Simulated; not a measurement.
# CuCH3 (singlet): one geometry, many settings at distance Cu1–C2 = 3.041 Å

Aim: run CuCH3 (singlet) at one geometry under a spread of methods and options, and see what each costs and gives.

Computed with an electronic-structure code, Gaussian basis. Level: the settings change from run to run.

17 further runs of the same task are left out: 17 that didn't finish.

## 1. The geometry

The geometry derives from a PBE0/def2-TZVP stationary point (not a proven minimum). One bond is set to the value named and the two fragments are kept rigid.

5 atoms, charge 0, spin multiplicity 1.

Atoms are counted from 1 here; the program's logs count them from 0.

Bond lengths: C2–H3 1.091 Å, C2–H4 1.091 Å, C2–H5 1.091 Å. Angles: H3–C2–H4 110.2°, H3–C2–H5 110.2°, H4–C2–H5 110.2°.

## 2. CCSD(T) on RHF/def2-SVP

File in.yaml:

```yaml
crystal:
  periodic: [false, false, false]
  atoms:
    - {symbol: Cu, position_ang: [-0.595282, 0.004593, 0.003655]}
    - {symbol: C, position_ang: [2.445570, -0.018870, -0.015016]}
    - {symbol: H, position_ang: [2.788128, -1.055014, -0.012026]}
    - {symbol: H, position_ang: [2.805571, 0.499556, 0.875256]}
    - {symbol: H, position_ang: [2.794512, 0.490735, -0.914734]}
basis:
  gaussian: {orbitals: def2-SVP, fitting: {mean_field: def2-universal-jkfit}}
magnetization: {spin_polarized: false}
correlation: {method: ccsd_t, electrons: valence}
```

The run is started by

```sh
$ dft run in.yaml --threads 1 --pin off --events-out ev --progress --plain --max-ram 2393MiB
```

Log, shortened:

```text
Functional definition: HF
  name "HF"
  cite "Fock, Z. Phys. 61, 126 (1930) doi:10.1007/BF01340294"
  parent pbe
[...]
393 factors; integrals over basis functions are off by at most 2.6e-1 eV
[...]
mean field -45665.65494347 eV, -1678.1818658799 hartree, gradient 2.7e-6 eV, S^2 0.000000; 0 other end points of the search recorded, 0 dependent functions left out; unrestricted orbitals would lower it
unrestricted determinant -45666.66045922 eV, -1678.2188179020 hartree, S^2 0.8681
6 core orbitals not correlated: weight in the atoms' cores, before any rotation towards them, 1.000 or more for the frozen orbitals, at most 0.000 for the correlated occupied ones
reference -45665.65494347 eV, -1678.1818658799 hartree; 13, 13 occupied and 41, 41 virtual orbitals, 393 factors
second order -14.42153486 eV of doubles, -0.00000000 eV of singles
cycle   1  -13.15333578 eV  change     1.3e0 eV  update   1.5e-1
[...]
cycle  16  -14.05299100 eV  change    1.4e-5 eV  update   6.9e-6
perturbative correction -0.66801964 eV, -0.0245492690 hartree
Total energy: -45680.37595411 eV, -1678.7228530427 hartree
```

Run time: 1.7 s. Hardware: 1 thread of Arm Neoverse V1, shared host.

From the report: correlation -14.7210 eV; T1 0.028; largest double amplitude 0.25.

## 3. CCSD/def2-SVP

in.yaml: that of step 2 with these lines changed.

```diff
@@ -9,4 +9,5 @@
 basis:
-  gaussian: {orbitals: def2-SVP, fitting: {mean_field: def2-universal-jkfit}}
+  gaussian: {orbitals: def2-SVP}
 magnetization: {spin_polarized: false}
-correlation: {method: ccsd_t, electrons: valence}
+hamiltonian: {xc: {name: B3LYP}}
+correlation: {method: ccsd, electrons: valence, diis_vectors: 12}
```

Launched as before.

Log, shortened:

```text
Functional definition: B3LYP
  name "B3LYP"
  cite "Stephens, Devlin, Chabalowski & Frisch, J. Phys. Chem. 98, 11623 (1994) doi:10.1021/j100096a001"
  cite "Becke, Phys. Rev. A 38, 3098 (1988) doi:10.1103/PhysRevA.38.3098"
  cite "Lee, Yang & Parr, Phys. Rev. B 37, 785 (1988) doi:10.1103/PhysRevB.37.785"
  cite "Vosko, Wilk & Nusair, Can. J. Phys. 58, 1200 (1980) doi:10.1139/p80-159"
[...]
655 factors; integrals over basis functions are off by at most 4.3e-4 eV
[...]
mean field -45718.01352835 eV, -1680.1060083841 hartree, gradient 6.1e-6 eV, S^2 0.000000; 1 other end points of the search recorded, 0 dependent functions left out; unrestricted orbitals would lower it
unrestricted determinant -45666.66267147 eV, -1678.2188992007 hartree, S^2 0.8681
6 core orbitals not correlated: weight in the atoms' cores, before any rotation towards them, 1.000 or more for the frozen orbitals, at most 0.000 for the correlated occupied ones
reference -45665.05942021 eV, -1678.1599808038 hartree; 13, 13 occupied and 41, 41 virtual orbitals, 655 factors
second order -15.22426207 eV of doubles, -0.53777725 eV of singles
cycle   1  -13.44764721 eV  change     2.0e0 eV  update   1.8e-1
[...]
cycle  16  -14.54308375 eV  change   -3.2e-5 eV  update   7.5e-6
WARN: these amplitudes may be one of several solutions (largest doubles amplitude 0.26, level shift 0.50 eV)
Total energy: -45679.60250396 eV, -1678.6944292741 hartree
```

Run time: 3.9 s. Hardware: 1 thread of Arm Neoverse V1, shared host.

From the report: correlation -14.5431 eV; T1 0.015; largest double amplitude 0.26. The orbitals are Kohn-Sham ones, so correlation energy and T1 don't compare with those on Hartree-Fock orbitals. The report flags that the cluster equations may have other roots.

## 4. CCSD(T) on RHF/STO-3G

in.yaml: that of step 3 with these lines changed.

```diff
@@ -9,5 +9,5 @@
 basis:
-  gaussian: {orbitals: def2-SVP}
+  gaussian: {orbitals: STO-3G}
 magnetization: {spin_polarized: false}
-hamiltonian: {xc: {name: B3LYP}}
-correlation: {method: ccsd, electrons: valence, diis_vectors: 12}
+correlation: {method: ccsd_t, electrons: valence}
+scf: {lower_state_search: off}
```

The command is unchanged.

Log, shortened:

```text
Functional definition: HF
  name "HF"
  cite "Fock, Z. Phys. 61, 126 (1930) doi:10.1007/BF01340294"
  parent pbe
[...]
253 factors; integrals over basis functions are off by at most 1.4e-4 eV
[...]
mean field -45152.53985932 eV, -1659.3252343393 hartree, gradient 3.0e-6 eV, S^2 0.000000; 0 other end points of the search recorded, 0 dependent functions left out
6 core orbitals not correlated: weight in the atoms' cores, before any rotation towards them, 1.000 or more for the frozen orbitals, at most 0.000 for the correlated occupied ones
reference -45152.53985932 eV, -1659.3252343393 hartree; 13, 13 occupied and 7, 7 virtual orbitals, 253 factors
second order -3.29244109 eV of doubles, -0.00000000 eV of singles
cycle   1  -4.06333094 eV  change   -8.8e-1 eV  update   1.1e-1
[...]
cycle  30  -6.53040824 eV  change    2.0e-5 eV  update   5.5e-6
perturbative correction -0.13994184 eV, -0.0051427676 hartree
WARN: these amplitudes may be one of several solutions (largest doubles amplitude 0.83, level shift 0.65 eV)
Total energy: -45159.21020940 eV, -1659.5703651832 hartree
Checks for a lower state left out: stability, starts, cluster_reference, orbital_swaps, neighbouring_geometries, increment
```

Wall time 0.3 s (1 thread of Arm Neoverse V1, shared host).

From the report: correlation -6.6704 eV; T1 0.012; largest double amplitude 0.83. The report flags that the cluster equations may have other roots.

## 5. CCSD(T) on RHF/def2-mTZVP

in.yaml: that of step 4 with these lines changed.

```diff
@@ -9,5 +9,5 @@
 basis:
-  gaussian: {orbitals: STO-3G}
+  gaussian: {orbitals: def2-mTZVP}
 magnetization: {spin_polarized: false}
-correlation: {method: ccsd_t, electrons: valence}
-scf: {lower_state_search: off}
+correlation: {method: ccsd_t, electrons: outside_noble_gas}
+accuracy: high
```

Launched as before.

Log, shortened:

```text
Functional definition: HF
  name "HF"
  cite "Fock, Z. Phys. 61, 126 (1930) doi:10.1007/BF01340294"
  parent pbe
[...]
1219 factors; integrals over basis functions are off by at most 8.2e-9 eV
[...]
mean field -45672.94171542 eV, -1678.4496498097 hartree, gradient 1.7e-8 eV, S^2 0.000000; 1 other end points of the search recorded, 0 dependent functions left out; unrestricted orbitals would lower it
unrestricted determinant -45673.94744320 eV, -1678.4866096240 hartree, S^2 0.8754
10 core orbitals not correlated: weight in the atoms' cores, before any rotation towards them, 1.000 or more for the frozen orbitals, at most 0.000 for the correlated occupied ones
reference -45672.94171542 eV, -1678.4496498097 hartree; 9, 9 occupied and 42, 42 virtual orbitals, 1219 factors
second order -12.28767593 eV of doubles, -0.00000000 eV of singles
cycle   1  -10.66296784 eV  change     1.6e0 eV  update   1.6e-1
[...]
cycle  28  -11.70281812 eV  change    1.5e-9 eV  update   1.7e-9
perturbative correction -0.53042857 eV, -0.0194928903 hartree
Total energy: -45685.17496210 eV, -1678.8992133334 hartree
```

Run time: 3.5 s. Hardware: 1 thread of Arm Neoverse V1, shared host.

From the report: correlation -12.2332 eV; T1 0.036; largest double amplitude 0.25.

## 6. HF/def2-SVP

in.yaml: that of step 5 with these lines changed.

```diff
@@ -9,5 +9,6 @@
 basis:
-  gaussian: {orbitals: def2-mTZVP}
-magnetization: {spin_polarized: false}
-correlation: {method: ccsd_t, electrons: outside_noble_gas}
-accuracy: high
+  gaussian: {orbitals: def2-SVP, point_charges: [{charge: -1.00, position_ang: [6.345, -0.857, -0.253]}]}
+magnetization: {spin_polarized: true, initial_magnetization: 0}
+hamiltonian: {xc: hf}
+scf: {lower_state_search: full}
+output: {forces: true, orbitals: {seedname: orbitals}}
```

Launched as before.

Log, shortened:

```text
Functional definition: HF
  name "HF"
  cite "Fock, Z. Phys. 61, 126 (1930) doi:10.1007/BF01340294"
  parent pbe
[...]
655 factors; integrals over basis functions are off by at most 4.3e-4 eV
[...]
mean field -45666.79844867 eV, -1678.2238889208 hartree, gradient 3.5e-5 eV, S^2 0.906168; 14 other end points of the search recorded, 0 dependent functions left out
[...]
reference -45666.79844867 eV, -1678.2238889208 hartree; 19, 19 occupied and 41, 41 virtual orbitals, 655 factors
Total energy: -45666.79844867 eV, -1678.2238889208 hartree
Atom 0 at    -0.595282     0.004593     0.003655 Å, force     0.306865    -0.001594    -0.001695 eV/Å
Atom 1 at     2.445570    -0.018870    -0.015016 Å, force     1.612331    -0.025847    -0.009660 eV/Å
Atom 2 at     2.788128    -1.055014    -0.012026 Å, force    -0.593437    -0.022999    -0.006784 eV/Å
Atom 3 at     2.805571     0.499556     0.875256 Å, force    -0.623169     0.027309     0.060085 eV/Å
Atom 4 at     2.794512     0.490735    -0.914734 Å, force    -0.619132     0.012263    -0.046523 eV/Å
Dipole moment:     0.388714    -0.034075    -0.010091 e Å
```

Wall time 7.5 s (1 thread of Arm Neoverse V1, shared host).

From the report: ⟨S²⟩ of the determinant 0.906 (pure singlet: 0.00). The determinant is far from a pure spin state, so its energy mixes those of several spin states (harmless only where they are near-degenerate, as at dissociation).

[end of part 1 of 2]
